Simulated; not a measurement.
# ZrSiIr (Pnma): relaxation of cell and ions, by script

What cell does ZrSiIr (Pnma) relax to? A script is to give a relaxation of cell and ions; the system is ZrSiIr (Pnma).

Computed with an electronic-structure code, driven from Python. Level of theory: DFT r2SCAN, plane waves, PAW.

## (1) The system

Symmetry: Pnma, No. 62, orthorhombic system. Conventional cell: a = 6.569 Å, b = 3.965 Å, c = 7.396 Å, α = 90.00°, β = 90.00°, γ = 90.00°. Zr (site symmetry m) is surrounded by 5 Si at 2.81 to 2.82 Å and 6 Ir at 2.93 to 3.07 Å. Si (site symmetry m) has 4 Ir at 2.45 to 2.48 Å and 5 Zr at 2.81 to 2.82 Å as nearest neighbours. Around Ir (site symmetry m) lie 4 Si at 2.45 to 2.48 Å.

The script holds or builds the structure itself.

## (2) The script

The input, run_vcrelax.py:

```python
"""Variable-cell relaxation of ZrSiIr."""

import dft
from ase import Atoms
from ase.io import write
import matplotlib.pyplot as plt
import numpy as np

params = {
    "functional": "r2scan",
    "occupations": "fermi_dirac",
    "width_ev": 0.15,
    "cutoff_ev": 530,
    "scf_tol": 1e-08,
    "k_spacing": 0.22,
}

def edges_and_angles(cell):
    cell = np.asarray(cell)
    a, b, c = np.linalg.norm(cell, axis=1)
    cosines = cell[1] @ cell[2] / (b * c), cell[0] @ cell[2] / (a * c), cell[0] @ cell[1] / (a * b)
    return (a, b, c, *np.degrees(np.arccos(cosines)))


def main() -> None:
    lattice = dft.Lattice.of(
        (6.569228, 0.0, 0.0),
        (0.0, 3.965145, 0.0),
        (0.0, 0.0, 7.395641),
    )
    sites = [
        ("Zr", (0.016788, 0.25, 0.182601)),
        ("Zr", (0.516788, 0.25, 0.317399)),
        ("Zr", (0.983212, 0.75, 0.817399)),
        ("Zr", (0.483212, 0.75, 0.682601)),
        ("Si", (0.279362, 0.25, 0.882795)),
        ("Si", (0.779362, 0.25, 0.617205)),
        ("Si", (0.720638, 0.75, 0.117206)),
        ("Si", (0.220638, 0.75, 0.382795)),
        ("Ir", (0.151341, 0.25, 0.566654)),
        ("Ir", (0.651341, 0.25, 0.933346)),
        ("Ir", (0.848659, 0.75, 0.433346)),
        ("Ir", (0.348659, 0.75, 0.066654)),
    ]
    cell = dft.Crystal(lattice=lattice)
    for symbol, position in sites:
        cell = cell.atom(symbol, position)

    # edges free, angles fixed
    model = cell.calculation()
    model = model.functional(params["functional"]).occupations(params["occupations"], width=params["width_ev"])
    model = model.basis(params["cutoff_ev"]).scf(tolerance=params["scf_tol"])
    model = model.kpoints(spacing=params["k_spacing"]).relax(fix_cell=["angles"])
    steps = []


    def follow(event):
        if event["event"] != "relax_step":
            return
        row = event["data"]
        steps.append(row)
        print(f"step {row['step']:3d}  E = {row['lagrangian_ev']:.5f} eV  largest force component = {row['allowed_force_max_ev_ang']:.4f} eV/A  P = {row['pressure_gpa']:.3f} GPa")


    done = model.session().plan(threads=1).execute(on_event=follow)
    report = done.report

    first, last = steps[0], steps[-1]
    symbols = [site.symbol for site in done.lattice.sites]
    print(f"energy gained {first['lagrangian_ev'] - last['lagrangian_ev']:.4f} eV in {len(steps) - 1} steps")
    for label, vectors in (("before", first["cell_ang"]), ("after", done.lattice.cell_ang)):
        print(label, "a b c (A) {:.4f} {:.4f} {:.4f}  angles {:.2f} {:.2f} {:.2f}".format(*edges_and_angles(vectors)), f" V = {abs(np.linalg.det(vectors)):.3f} A^3")
    print("final stress xx yy zz (GPa, compression positive):", np.round(np.diag(report["stress_gpa"]), 3) + 0.0)

    print("relaxed fractional positions")
    for site in done.lattice.sites:
        print(f"  {site.symbol:2s}", " ".join(f"{v % 1:8.5f}" for v in np.round(site.position_frac, 5)))

    relaxed = Atoms(symbols, positions=[site.position_ang for site in done.lattice.sites], cell=done.lattice.cell_ang, pbc=True)
    write("relaxed.extxyz", relaxed, format="extxyz")

    fig, (top, bottom) = plt.subplots(2, 1, sharex=True, figsize=(4.5, 4))
    top.plot([s["lagrangian_ev"] - last["lagrangian_ev"] for s in steps], "o-")
    top.set_ylabel("E - E(final) (eV)")
    bottom.semilogy([max(s["allowed_force_max_ev_ang"], 1e-6) for s in steps], "s-")
    bottom.set(xlabel="step", ylabel="largest force (eV/A)")
    fig.tight_layout()
    fig.savefig("relax.png", dpi=100)

    print("atom   start x y z (A)              end x y z (A)")
    for symbol, a, b in zip(symbols, first["positions_ang"], last["positions_ang"]):
        print(f"{symbol:3s}", " ".join(f"{v:8.4f}" for v in a), "  ", " ".join(f"{v:8.4f}" for v in b))

    print("%-22s %14.5f eV" % ("F = E - TS", report["free_energy_ev"]))
    print("%-22s %14.5f eV" % ("E", report["internal_energy_ev"]))
    print("%-22s %14.5f eV" % ("Harris-Foulkes", report["harris_foulkes_ev"]))
    print("%-22s %14.5f eV" % ("Fermi level", report["fermi_energy_ev"]))


if __name__ == "__main__":
    main()
```

## (3) The calls as engine input

The package turns the script's settings into the engine's input:

```yaml
crystal:
  lattice:
    - [6.569228, 0.0, 0.0]
    - [0.0, 3.965145, 0.0]
    - [0.0, 0.0, 7.395641]
  atoms:
    - { symbol: Zr, position: [0.016788, 0.25, 0.182601] }
    - { symbol: Zr, position: [0.516788, 0.25, 0.317399] }
    - { symbol: Zr, position: [0.983212, 0.75, 0.817399] }
    - { symbol: Zr, position: [0.483212, 0.75, 0.682601] }
    - { symbol: Si, position: [0.279362, 0.25, 0.882795] }
    - { symbol: Si, position: [0.779362, 0.25, 0.617205] }
    - { symbol: Si, position: [0.720638, 0.75, 0.117206] }
    - { symbol: Si, position: [0.220638, 0.75, 0.382795] }
    - { symbol: Ir, position: [0.151341, 0.25, 0.566654] }
    - { symbol: Ir, position: [0.651341, 0.25, 0.933346] }
    - { symbol: Ir, position: [0.848659, 0.75, 0.433346] }
    - { symbol: Ir, position: [0.348659, 0.75, 0.066654] }
basis:
  ecutwfc: 530.0
kpoints:
  mp_grid:
    kspacing: 0.22
hamiltonian:
  xc: r2scan
scf:
  convergence:
    dr2_threshold: 1.0e-08
  occupations:
    method: fermi_dirac
    width: 0.15
relax:
  cell:
    fix: [angles]
```

## (4) The run

Started as:

```sh
$ python run_vcrelax.py
```

The log of the run:

```text
DeckWarning: the atoms were moved onto the symmetric positions of the space group found under crystal.symmetry.tolerance 1.0e-5 (fractional; no operation is sought that the atoms, as they stand in a round, miss by more than twice it, and no atom is moved by [...]
DeckWarning: relax.cell: scf.convergence.dr2_threshold = 1e-8 eV is looser than the 1.2e-9 eV advised for a relaxation that steers and ends on the stress (1e-10 eV for each atom of the cell: 12). What an SCF threshold leaves in a stress goes as its square [...]
step   1  E = -67145.94670 eV  largest force component = 0.0707 eV/A  P = -0.055 GPa
step   2  E = -67145.94056 eV  largest force component = 0.1939 eV/A  P = -0.034 GPa
step   3  E = -67145.94887 eV  largest force component = 0.0146 eV/A  P = -0.000 GPa
step   4  E = -67145.94891 eV  largest force component = 0.0074 eV/A  P = -0.006 GPa
step   5  E = -67145.94888 eV  largest force component = 0.0074 eV/A  P = -0.006 GPa
energy gained 0.0022 eV in 4 steps
before a b c (A) 6.5692 3.9651 7.3956  angles 90.00 90.00 90.00  V = 192.641 A^3
after a b c (A) 6.5636 3.9619 7.4039  angles 90.00 90.00 90.00  V = 192.536 A^3
final stress xx yy zz (GPa, compression positive): [-0.008 -0.017  0.007]
relaxed fractional positions
  Zr  0.01717  0.25000  0.18180
  Zr  0.51717  0.25000  0.31820
  Zr  0.98283  0.75000  0.81820
  Zr  0.48283  0.75000  0.68180
  Si  0.27934  0.25000  0.88214
  Si  0.77934  0.25000  0.61786
  Si  0.72066  0.75000  0.11786
  Si  0.22066  0.75000  0.38214
  Ir  0.15096  0.25000  0.56576
  Ir  0.65096  0.25000  0.93424
  Ir  0.84904  0.75000  0.43424
  Ir  0.34904  0.75000  0.06576
atom   start x y z (A)              end x y z (A)
Zr    0.1103   0.9913   1.3505      0.1127   0.9905   1.3460
Zr    3.3949   0.9913   2.3474      3.3945   0.9905   2.3559
Zr    6.4589   2.9739   6.0452      6.4509   2.9714   6.0579
Zr    3.1743   2.9739   5.0483      3.1691   2.9714   5.0480
Si    1.8352   0.9913   6.5288      1.8335   0.9905   6.5313
Si    5.1198   0.9913   4.5646      5.1153   0.9905   4.5746
Si    4.7340   2.9739   0.8668      4.7301   2.9714   0.8726
Si    1.4494   2.9739   2.8310      1.4483   2.9714   2.8293
Ir    0.9942   0.9913   4.1908      0.9908   0.9905   4.1888
Ir    4.2788   0.9913   6.9027      4.2726   0.9905   6.9171
Ir    5.5750   2.9739   3.2049      5.5728   2.9714   3.2151
Ir    2.2904   2.9739   0.4929      2.2910   2.9714   0.4869
F = E - TS               -67145.94888 eV
E                        -67145.50290 eV
Harris-Foulkes           -67145.94888 eV
Fermi level                  17.37976 eV
```

(Warnings from the package without file and line, shortened.)

It took 7.2 min on 1 thread of Arm Neoverse V1, shared host; peak memory 1.4 GiB.

relaxed.extxyz, as written:

```xyz
12
Lattice="6.563605848273577 5.7714202970101105e-127 1.1370917232814803e-127 3.4835932522951187e-127 3.96192765596435 7.695933213019672e-83 1.2801385748007483e-127 1.4354168436077376e-82 7.403935189252438" Properties=species:S:1:pos:R:3 pbc="T T T"
Zr       0.11266629       0.99048191       1.34602712
Zr       3.39446922       0.99048191       2.35594048
Zr       6.45093956       2.97144574       6.05790807
Zr       3.16913663       2.97144574       5.04799471
Si       1.83350679       0.99048191       6.53130686
Si       5.11530971       0.99048191       4.57459592
Si       4.73009906       2.97144574       0.87262833
Si       1.44829614       2.97144574       2.82933927
Ir       0.99084510       0.99048191       4.18884252
Ir       4.27264802       0.99048191       6.91706027
Ir       5.57276075       2.97144574       3.21509267
Ir       2.29095783       2.97144574       0.48687492
```

Lines on the test bed's own set-up are left out of the output.

## (5) The run's own record

The report of the run holds:

| item | value |
| --- | --- |
| SCF cycles in all | 33 |
| k-points solved | 45 |
| plane waves | 5337 |
| bands | 83 |
| valence electrons | 132 |
| free energy (eV) | -67145.94888 |
| Fermi level (eV) | 17.380 |
| lowest empty less highest filled level on the mesh, by band count (eV) | -0.743 |
| pressure (GPa; positive when compressed) | -0.01 |

## (6) Path of the relaxation

Step by step:

```csv
step,energy from step 1 (eV/cell),largest force component (eV/Å),pressure (GPa),volume (Å³)
1,0.0000,0.0707,-0.06,192.64
2,0.0061,0.1939,-0.03,192.42
3,-0.0022,0.0146,0.00,192.52
4,-0.0022,0.0074,-0.01,192.54
5,-0.0022,0.0074,-0.01,192.54
```

Step 1 is the start. Step 5 repeats the geometry before it on a plane-wave basis chosen anew for that cell, so its energy need not be comparable with the rows above. Step 2 was tried and not accepted.

|  | before | after | change |
| --- | --- | --- | --- |
| a (Å) | 6.569 | 6.564 | -0.1 % |
| b (Å) | 3.965 | 3.962 | -0.1 % |
| c (Å) | 7.396 | 7.404 | +0.1 % |
| volume (Å³/atom) | 16.05 | 16.04 | -0.1 % |
| shortest distance (Å) | 2.447 | 2.446 | 0.0 % |
| space group (0.01 Å) | Pnma | Pnma | same |

The run keeps the 8 symmetry operations of the start, so it could not have lowered the symmetry.

## (7) Results

```
                                         quantity                                                                      value
                                      free energy                                        -67145.9489 eV (-5595.4957 eV/atom)
                          moves of the relaxation                                                                          2
energy gained (ahead of the last change of basis)                                                               0.2 meV/atom
                     last largest force component                                                                0.0074 eV/Å
                        relaxed conventional cell  a = 6.564 Å, b = 3.962 Å, c = 7.404 Å, α = 90.00°, β = 90.00°, γ = 90.00°
                           space group at the end                                                                       Pnma
```

**Reading.** The volume shrank by 0.1 % over 2 moves, and the space group stayed Pnma. Caveats:
- The run is spin-unpolarised.
- An absolute Fermi energy rests on an arbitrary zero of the periodic potential and has no direct meaning.
- Energies along a relaxation are free energies. Rows at an unchanged volume are solved on a plane-wave basis chosen afresh for that cell, so the energy jumps there and such rows are no steps of the walk.
- A Fermi-Dirac width this large means warm electrons, whose thermal share enters the free energy.
- Spin-orbit coupling, which matters for elements this heavy, is left out.
- This cell is a computed structure, which may not be the phase found in nature.
